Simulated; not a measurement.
# Sn: convergence and cost, part 2 of 2

The task, for Sn: test the mixing step, then see how the length of the Broyden history moves the results.

DFT PBE, scalar-relativistic, plane waves, PAW. Earlier steps stand in the parts before.

### Step 8. The sweep of the mixing step side by side

Each run starts from the atoms' densities, without the program's better default start.

| mixing step | converged | SCF cycles | energy above the lowest (meV/atom) | CPU time |
| --- | --- | --- | --- | --- |
| 0.02 | yes | 13 | 0.00 | 10 s |
| 0.05 | yes | 7 | 0.00 | 8.6 s |
| 0.2 | yes | 7 | 0.00 | 9 s |
| 0.6 | yes | 6 | 0.00 | 7.6 s |
| 0.8 | yes | 6 | 0.00 | 7.5 s |

Times: CPU seconds on a shared machine, a rough guide.

Residual dr2 (eV) at cycles 1, 3, 5 and 9:

| mixing step | 1 | 3 | 5 | 9 |
| --- | --- | --- | --- | --- |
| 0.02 | 3.8e-02 | 4.5e-02 | 4.3e-02 | 5.6e-04 |
| 0.05 | 3.8e-02 | 3.6e-03 | 9.6e-06 | done |
| 0.2 | 3.8e-02 | 1.0e-03 | 6.3e-06 | done |
| 0.6 | 3.8e-02 | 4.5e-04 | 7.3e-07 | done |
| 0.8 | 3.8e-02 | 6.1e-04 | 9.5e-07 | done |

### Step 9. Length of the Broyden history set to 1

input.yaml

```yaml
crystal:
  lattice:
    - [-1.59075, 1.59075, 2.91565]
    - [1.59075, -1.59075, 2.91565]
    - [1.59075, 1.59075, -2.91565]
  atoms:
    - { symbol: Sn, position: [0.0, 0.0, 0.0] }
basis:
  ecutwfc: 420
kpoints:
  mp_grid: { grid: [18, 18, 18] }
hamiltonian:
  xc: pbe
scf:
  occupations: { method: gaussian, width: 0.1 }
  mixing: { ndim: 1, algorithm: broyden }
  max_iter: 120
  lower_state_search: "off"
  initial_density: { chi_scale: 0, normalization: atom }
output:
  forces: true
  stress: true
  eigenvalues: true
```

Launch:

```bash
$ dft run input.yaml --threads 1 --pin off --max-ram 2560MiB --backend cpu --events-out ev --progress --plain --runs-dir out
```

The program printed, cut to the lines that bear on the results:

```text
Warning: RAYON_NUM_THREADS=1 ignored (pool sized by the plan → 1); use --threads N
[...]
Pseudopotentials: kind: paw
Pseudopotential: Sn, paw, valence charge 14, recommended cutoff 420 eV (normal), Sn.paw
Functional definition: PBE
[...]
Crystal: 1 atoms, lattice volume = 29.512 Å³
Basis set: ecut = 420 eV, 581 PW (Γ), exchange–correlation on 50×50×50 points (8 copies of the dense FFT grid, shifted against one another)
Bands: 11, of which v1, the nominal top of the filled ones, is band 7 counted from 1 (6 counted from 0)
Symmetry: 16 space group operations
Space group: I4/mmm (ITA 139), of the structure as read, at distance tolerance 3.1e-5 Å
k-points: 480 of 5832
[...]
SCF iter   1: F=—  HF=-6024.119714 eV  |F-HF|=—  |Δ(HF+E_count)|=         —  Δρ=1.02e-2  dr2=3.82e-2  ethr=3.10e-3  ⟨swp⟩=5.0  Hψ=31113  notcnv=0
[...]
SCF iter   9: F=-6024.108760 eV  HF=-6024.108760 eV  |F-HF|=1.94e-9  |Δ(HF+E_count)|=   8.22e-8  Δρ=4.39e-6  dr2=5.47e-9  ethr=7.14e-10  ⟨swp⟩=3.0  Hψ=18292  notcnv=0
[...]
SCF converged after 9 iterations
Stability not checked: this state was not tested for a lower state beside it, because the mixer in use, unlike msr1, does not test its closes by its own steps (another_mixer; see scf.mixing.algorithm and scf.lower_state_search)
Free energy (F): -6024.108760 eV
[...]
E sigma→0 (E₀):  -6024.107292 eV
Entropy (-TS):   -0.002936 eV (-2.936 meV/atom)
Fermi energy:    9.721509 eV
[...]
--- Forces (eV/Å), atoms counted from 1 ---
  atom   1  Sn     0.00000000     0.00000000    -0.00000000
[...]
--- Stress (GPa, compression-positive) ---
       -0.712309       0.000000       0.000000
        0.000000      -0.712309       0.000000
        0.000000      -0.000000      -3.477763
  P = ⅓ Tr σ = -1.6341 GPa (-16.341 kbar)
--- Band table (eV; the first three rows and the last of 480) ---
  k-point 0: bands = ["-11.9412", "-11.8605", "-11.7740", "-11.7740", "-11.6875", "-0.8764", "15.4660", "16.9749", "16.9749", "20.2584", "20.7204"]
[...]
```

It took 9.5 s on 1 thread of Intel Xeon at 2.70GHz, shared host; peak memory 0.43 GiB.

This run gives -6024.1073 eV/atom at zero smearing, pressure -1.63 GPa and no gap on the mesh.

### Step 10. Length of the Broyden history set to 2

Edit input.yaml of step 9 so:

```diff
@@ -15,3 +15,3 @@
   occupations: { method: gaussian, width: 0.1 }
-  mixing: { ndim: 1, algorithm: broyden }
+  mixing: { ndim: 2, algorithm: broyden }
   max_iter: 120
```

Launch:

```bash
$ dft run input.yaml --threads 1 --pin off --max-ram 2560MiB --backend cpu --events-out ev --progress --plain --runs-dir out
```

The program printed, cut to the lines that bear on the results:

```text
Warning: RAYON_NUM_THREADS=1 ignored (pool sized by the plan → 1); use --threads N
[...]
[... 3 set-up lines as earlier in the session ...]
[...]
Crystal: 1 atoms, lattice volume = 29.512 Å³
Basis set: ecut = 420 eV, 581 PW (Γ), exchange–correlation on 50×50×50 points (8 copies of the dense FFT grid, shifted against one another)
Bands: 11, of which v1, the nominal top of the filled ones, is band 7 counted from 1 (6 counted from 0)
[... 2 set-up lines as earlier in the session ...]
k-points: 480 of 5832
[...]
SCF iter   1: F=—  HF=-6024.119714 eV  |F-HF|=—  |Δ(HF+E_count)|=         —  Δρ=1.02e-2  dr2=3.82e-2  ethr=3.10e-3  ⟨swp⟩=5.0  Hψ=31113  notcnv=0
[...]
SCF iter   8: F=-6024.108760 eV  HF=-6024.108760 eV  |F-HF|=2.20e-8  |Δ(HF+E_count)|=   9.01e-8  Δρ=1.56e-5  dr2=4.14e-8  ethr=7.14e-10  ⟨swp⟩=5.7  Hψ=23434  notcnv=0
[...]
SCF converged after 8 iterations
Stability not checked: this state was not tested for a lower state beside it, because the mixer in use, unlike msr1, does not test its closes by its own steps (another_mixer; see scf.mixing.algorithm and scf.lower_state_search)
Free energy (F): -6024.108760 eV
[...]
E sigma→0 (E₀):  -6024.107292 eV
Entropy (-TS):   -0.002936 eV (-2.936 meV/atom)
Fermi energy:    9.721558 eV
[...]
--- Forces (eV/Å), atoms counted from 1 ---
  atom   1  Sn     0.00000000     0.00000000     0.00000000
[...]
--- Stress (GPa, compression-positive) ---
       -0.712287       0.000000       0.000000
        0.000000      -0.712287      -0.000000
       -0.000000      -0.000000      -3.477689
  P = ⅓ Tr σ = -1.6341 GPa (-16.341 kbar)
--- Band table (eV; the first three rows and the last of 480) ---
  k-point 0: bands = ["-11.9409", "-11.8602", "-11.7737", "-11.7737", "-11.6872", "-0.8764", "15.4660", "16.9750", "16.9750", "20.2584", "20.7204"]
[...]
```

Wall time 8.1 s (1 thread of Intel Xeon at 2.70GHz, shared host); peak memory 0.42 GiB.

Result: -6024.1073 eV/atom at zero smearing, pressure -1.63 GPa and no gap on the mesh.

### Step 11. Length of the Broyden history: 3

Edit input.yaml of step 10 so:

```diff
@@ -15,3 +15,3 @@
   occupations: { method: gaussian, width: 0.1 }
-  mixing: { ndim: 2, algorithm: broyden }
+  mixing: { ndim: 3, algorithm: broyden }
   max_iter: 120
```

Launch:

```bash
$ dft run input.yaml --threads 1 --pin off --max-ram 2560MiB --backend cpu --events-out ev --progress --plain --runs-dir out
```

The program printed, cut to the lines that bear on the results:

```text
Warning: RAYON_NUM_THREADS=1 ignored (pool sized by the plan → 1); use --threads N
[...]
[... 3 set-up lines as earlier in the session ...]
[...]
Crystal: 1 atoms, lattice volume = 29.512 Å³
Basis set: ecut = 420 eV, 581 PW (Γ), exchange–correlation on 50×50×50 points (8 copies of the dense FFT grid, shifted against one another)
Bands: 11, of which v1, the nominal top of the filled ones, is band 7 counted from 1 (6 counted from 0)
[... 2 set-up lines as earlier in the session ...]
k-points: 480 of 5832
[...]
SCF iter   1: F=—  HF=-6024.119714 eV  |F-HF|=—  |Δ(HF+E_count)|=         —  Δρ=1.02e-2  dr2=3.82e-2  ethr=3.10e-3  ⟨swp⟩=5.0  Hψ=31113  notcnv=0
[...]
SCF iter   8: F=-6024.108760 eV  HF=-6024.108760 eV  |F-HF|=1.72e-8  |Δ(HF+E_count)|=   1.53e-7  Δρ=5.93e-6  dr2=6.06e-9  ethr=7.14e-10  ⟨swp⟩=5.7  Hψ=23221  notcnv=0
[...]
SCF converged after 8 iterations
Stability not checked: this state was not tested for a lower state beside it, because the mixer in use, unlike msr1, does not test its closes by its own steps (another_mixer; see scf.mixing.algorithm and scf.lower_state_search)
Free energy (F): -6024.108760 eV
[...]
E sigma→0 (E₀):  -6024.107292 eV
Entropy (-TS):   -0.002936 eV (-2.936 meV/atom)
Fermi energy:    9.721513 eV
[...]
--- Forces (eV/Å), atoms counted from 1 ---
  atom   1  Sn     0.00000000     0.00000000     0.00000000
[...]
--- Stress (GPa, compression-positive) ---
       -0.712391      -0.000000      -0.000000
       -0.000000      -0.712391      -0.000000
        0.000000      -0.000000      -3.477735
  P = ⅓ Tr σ = -1.6342 GPa (-16.342 kbar)
--- Band table (eV; the first three rows and the last of 480) ---
  k-point 0: bands = ["-11.9412", "-11.8605", "-11.7740", "-11.7740", "-11.6875", "-0.8764", "15.4660", "16.9749", "16.9749", "20.2584", "20.7204"]
[...]
```

It took 8.6 s on 1 thread of Intel Xeon at 2.70GHz, shared host; peak memory 0.43 GiB.

Read-out: -6024.1073 eV/atom at zero smearing, pressure -1.63 GPa and no gap on the mesh.

### Step 12. Length of the Broyden history: 5

Edit input.yaml of step 11 so:

```diff
@@ -15,3 +15,3 @@
   occupations: { method: gaussian, width: 0.1 }
-  mixing: { ndim: 3, algorithm: broyden }
+  mixing: { ndim: 5, algorithm: broyden }
   max_iter: 120
```

Launch:

```bash
$ dft run input.yaml --threads 1 --pin off --max-ram 2560MiB --backend cpu --events-out ev --progress --plain --runs-dir out
```

The program printed, cut to the lines that bear on the results:

```text
Warning: RAYON_NUM_THREADS=1 ignored (pool sized by the plan → 1); use --threads N
[...]
[... 3 set-up lines as earlier in the session ...]
[...]
Crystal: 1 atoms, lattice volume = 29.512 Å³
Basis set: ecut = 420 eV, 581 PW (Γ), exchange–correlation on 50×50×50 points (8 copies of the dense FFT grid, shifted against one another)
Bands: 11, of which v1, the nominal top of the filled ones, is band 7 counted from 1 (6 counted from 0)
[... 2 set-up lines as earlier in the session ...]
k-points: 480 of 5832
[...]
SCF iter   1: F=—  HF=-6024.119714 eV  |F-HF|=—  |Δ(HF+E_count)|=         —  Δρ=1.02e-2  dr2=3.82e-2  ethr=3.10e-3  ⟨swp⟩=5.0  Hψ=31113  notcnv=0
[...]
SCF iter   8: F=-6024.108760 eV  HF=-6024.108760 eV  |F-HF|=1.56e-8  |Δ(HF+E_count)|=   2.28e-7  Δρ=6.10e-6  dr2=4.04e-9  ethr=7.14e-10  ⟨swp⟩=6.7  Hψ=26014  notcnv=0
[...]
SCF converged after 8 iterations
Stability not checked: this state was not tested for a lower state beside it, because the mixer in use, unlike msr1, does not test its closes by its own steps (another_mixer; see scf.mixing.algorithm and scf.lower_state_search)
Free energy (F): -6024.108760 eV
[...]
E sigma→0 (E₀):  -6024.107292 eV
Entropy (-TS):   -0.002936 eV (-2.936 meV/atom)
Fermi energy:    9.721506 eV
[...]
--- Forces (eV/Å), atoms counted from 1 ---
  atom   1  Sn     0.00000000     0.00000000    -0.00000000
[...]
--- Stress (GPa, compression-positive) ---
       -0.712358       0.000000       0.000000
        0.000000      -0.712358       0.000000
        0.000000       0.000000      -3.477724
  P = ⅓ Tr σ = -1.6341 GPa (-16.341 kbar)
--- Band table (eV; the first three rows and the last of 480) ---
  k-point 0: bands = ["-11.9412", "-11.8605", "-11.7740", "-11.7740", "-11.6875", "-0.8764", "15.4660", "16.9748", "16.9749", "20.2584", "20.7204"]
[...]
```

Wall time 7.7 s (1 thread of Intel Xeon at 2.70GHz, shared host); peak memory 0.43 GiB.

This run gives -6024.1073 eV/atom at zero smearing, pressure -1.63 GPa and no gap on the mesh.

### Step 13. What the length of the Broyden history changes

Each run starts from the atoms' densities, without the program's better default start. The mixer is switched to Broyden's for this series.

| length of the Broyden history | converged | SCF cycles | energy above the lowest (meV/atom) | CPU time |
| --- | --- | --- | --- | --- |
| 1 | yes | 9 | 0.00 | 9.5 s |
| 2 | yes | 8 | 0.00 | 8.1 s |
| 3 | yes | 8 | 0.00 | 8.6 s |
| 5 | yes | 8 | 0.00 | 7.7 s |

Times: CPU seconds on a shared machine, a rough guide.

Residual dr2 (eV) at cycles 1, 3, 5 and 9:

| length of the Broyden history | 1 | 3 | 5 | 9 |
| --- | --- | --- | --- | --- |
| 1 | 3.8e-02 | 2.9e-04 | 1.5e-05 | 5.5e-09 |
| 2 | 3.8e-02 | 2.9e-04 | 1.2e-05 | done |
| 3 | 3.8e-02 | 2.9e-04 | 2.3e-05 | done |
| 5 | 3.8e-02 | 2.9e-04 | 2.3e-05 | done |

### Step 14. Results

The summary covers parts 1 to 2.

```
                                    quantity               value
                  fewest cycles, mixing step  6 with 0.6 and 0.8
fewest cycles, length of the Broyden history   8 with 2, 3 and 5
```

In words: For the mixing step, the fewest cycles, 6, come with 0.6 and 0.8; the most, 13, with 0.02. All converged runs end on the same energy: here the setting changes the path, not the answer. For the length of the Broyden history, the fewest cycles, 8, come with 2, 3 and 5; the most, 9, with 1. A difference of one cycle can be an accident of the threshold.
